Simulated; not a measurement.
**Molecular dynamics of Ga$_{12}$P$_{12}$H$_{2}$N**

Input:

```yaml
crystal:
  lattice:
    - [7.709762, 0.0, 0.0]
    - [3.854881, 6.67685, 0.0]
    - [0.0, 0.0, 20.081869]
  atoms:
    - { symbol: Ga, position: [0.0, 0.0, 0.0497962] }
    - { symbol: P, position: [0.1666667, 0.1666667, 0.0889795] }
    - { symbol: Ga, position: [0.0, 0.5, 0.0497962] }
    - { symbol: P, position: [0.1666667, 0.6666667, 0.0889795] }
    - { symbol: Ga, position: [0.5, 0.0, 0.0497962] }
    - { symbol: P, position: [0.6666667, 0.1666667, 0.0889795] }
    - { symbol: Ga, position: [0.5, 0.5, 0.0497962] }
    - { symbol: P, position: [0.6666667, 0.6666667, 0.0889795] }
    - { symbol: Ga, position: [0.6666667, 0.6666667, 0.2065294] }
    - { symbol: P, position: [0.8333333, 0.8333333, 0.2457128] }
    - { symbol: Ga, position: [0.6666667, 0.1666667, 0.2065294] }
    - { symbol: P, position: [0.8333333, 0.3333333, 0.2457128] }
    - { symbol: Ga, position: [0.1666667, 0.6666667, 0.2065294] }
    - { symbol: P, position: [0.3333333, 0.8333333, 0.2457128] }
    - { symbol: Ga, position: [0.1666667, 0.1666667, 0.2065294] }
    - { symbol: P, position: [0.3333333, 0.3333333, 0.2457128] }
    - { symbol: Ga, position: [0.3333333, 0.3333333, 0.3632627] }
    - { symbol: P, position: [0.5, 0.5, 0.402446] }
    - { symbol: Ga, position: [0.3333333, 0.8333333, 0.3632627] }
    - { symbol: P, position: [0.5, 1.0, 0.402446] }
    - { symbol: Ga, position: [0.8333333, 0.3333333, 0.3632627] }
    - { symbol: P, position: [1.0, 0.5, 0.402446] }
    - { symbol: Ga, position: [0.8333333, 0.8333333, 0.3632627] }
    - { symbol: P, position: [1.0, 1.0, 0.402446] }
    - { symbol: "N", position: [0.941092, 0.2643135, 0.5582823] }
    - { symbol: H, position: [0.883705, 0.3840956, 0.58816] }
    - { symbol: H, position: [0.9984789, 0.1445315, 0.58816] }
basis:
  ecutwfc: 420.0
kpoints:
  mp_grid: { grid: [2, 2, 1] }
hamiltonian:
  xc: pbe
  dispersion: d3bj
  pseudopotentials: { kind: paw, paw: { folder: soft_1 } }
scf:
  occupations: { method: fermi_dirac, width: 0.15 }
  lower_state_search: "off"
  max_iter: 70
md:
  timestep: 0.5
  n_steps: 200
  ensemble: nve
  initial_velocities: zero
  seed: 351638
  initial_site_velocities:
    - { site: 24, velocity: [0.0, 0.0, -0.010974] }
    - { site: 25, velocity: [0.0, 0.0, -0.010974] }
    - { site: 26, velocity: [0.0, 0.0, -0.010974] }
  constraints: [{ sites: [0, 1, 2, 3, 4, 5, 6, 7] }]
```

Launched with:

```bash
$ dft run input.yaml --threads 4 --pin off --max-ram 10240MiB --backend cpu --events-out ev --progress --plain --runs-dir out
```

It starts from an unrelaxed structure (largest force component 2.00 eV/Å).

Output, in part (step lines):

```
md step     0: t =     0.00 fs  T =    40.7 K  F+E_penalty+E_count = -54885.23411902 eV  E_kin = 0.099996 eV  conserved = -54885.13412306 eV  (16 SCF iters)
md step     1: t =     0.50 fs  T =    43.1 K  F+E_penalty+E_count = -54885.24018561 eV  E_kin = 0.105929 eV  conserved = -54885.13425708 eV  (7 SCF iters)
md step     2: t =     1.00 fs  T =    48.5 K  F+E_penalty+E_count = -54885.25375333 eV  E_kin = 0.119168 eV  conserved = -54885.13458546 eV  (7 SCF iters)
md step     3: t =     1.50 fs  T =    54.9 K  F+E_penalty+E_count = -54885.26970116 eV  E_kin = 0.134759 eV  conserved = -54885.13494201 eV  (8 SCF iters)
md step     4: t =     2.00 fs  T =    59.9 K  F+E_penalty+E_count = -54885.28238470 eV  E_kin = 0.147216 eV  conserved = -54885.13516823 eV  (8 SCF iters)
md step     5: t =     2.50 fs  T =    62.3 K  F+E_penalty+E_count = -54885.28807635 eV  E_kin = 0.152883 eV  conserved = -54885.13519364 eV  (3 SCF iters)
md step     6: t =     3.00 fs  T =    61.5 K  F+E_penalty+E_count = -54885.28615227 eV  E_kin = 0.151112 eV  conserved = -54885.13504056 eV  (3 SCF iters)
md step     7: t =     3.50 fs  T =    58.7 K  F+E_penalty+E_count = -54885.27882843 eV  E_kin = 0.144043 eV  conserved = -54885.13478578 eV  (4 SCF iters)
[... lines left out ...]
```

The steps, from the saved trajectory:

```
time (fs)  T (K)  potential energy less start (eV)  conserved less start (meV/atom)
        0     41                             0.000                             0.00
        3     62                            -0.052                            -0.03
        6     60                            -0.047                            -0.01
        9     73                            -0.080                            -0.02
       12     91                            -0.125                            -0.04
       15     92                            -0.127                            -0.01
       18    124                            -0.206                            -0.04
       21    124                            -0.204                            -0.01
       24    142                            -0.250                            -0.02
       27    159                            -0.290                            -0.03
       30    166                            -0.307                            -0.01
       33    193                            -0.374                            -0.04
       36    191                            -0.369                            -0.01
       39    226                            -0.455                            -0.03
       42    243                            -0.498                            -0.03
       45    253                            -0.521                            -0.01
       48    293                            -0.621                            -0.04
       51    314                            -0.672                             0.00
       54    355                            -0.774                            -0.03
       57    378                            -0.830                            -0.02
       60    417                            -0.925                            -0.02
       63    457                            -1.023                            -0.04
       66    474                            -1.064                            -0.01
       69    531                            -1.205                            -0.04
       72    571                            -1.303                            -0.01
       75    633                            -1.456                            -0.02
       78    701                            -1.621                            -0.03
       81    758                            -1.762                            -0.02
       84    760                            -1.767                            -0.06
       87    667                            -1.538                            -0.02
       90    600                            -1.374                            -0.04
       93    548                            -1.246                            -0.03
       96    512                            -1.158                            -0.02
       99    549                            -1.250                            -0.02
```

All steps were run. The conserved energy stayed within 0.058 meV per atom of its start (net change -0.038 meV per atom), so the integration is sound. A run of 0.1 ps of so small a system gives no equilibrium averages. Limits of this set-up: coarse k mesh, slab without dipole correction, odd electron count without spin.

Mean squared displacements from the first frame to the last: Ga 0.01 Å², P 0.01 Å², N 5.44 Å², H 5.68 Å².

Last frame:

```xyz
27
Lattice="7.7098 0.0000 0.0000 3.8549 6.6768 0.0000 0.0000 0.0000 20.0819" Properties=species:S:1:pos:R:3
Ga 0.000 0.000 1.000
P 1.927 1.113 1.787
Ga 1.927 3.338 1.000
P 3.855 4.451 1.787
Ga 3.855 0.000 1.000
P 5.782 1.113 1.787
Ga 5.782 3.338 1.000
P 7.710 4.451 1.787
Ga 7.698 4.443 4.257
P 9.643 5.536 5.061
Ga 5.780 1.120 4.265
P 7.705 2.229 5.008
Ga 3.863 4.447 4.238
P 5.774 5.573 5.031
Ga 1.917 1.115 4.248
P 3.833 2.234 5.042
Ga 3.893 2.179 7.418
P 5.754 3.358 8.169
Ga 5.821 5.550 7.405
P 7.691 6.671 8.186
Ga 7.625 2.221 7.362
P 9.623 3.283 8.199
Ga 9.578 5.595 7.451
P 11.560 6.619 8.114
N 8.835 2.170 8.983
H 8.193 2.452 9.749
H 9.174 1.255 9.330
```

Time of the run: 13 min on 4 threads of Intel(R) Xeon(R) 6975P-C (Granite Rapids), on a shared host, peak memory 3.3 GiB.
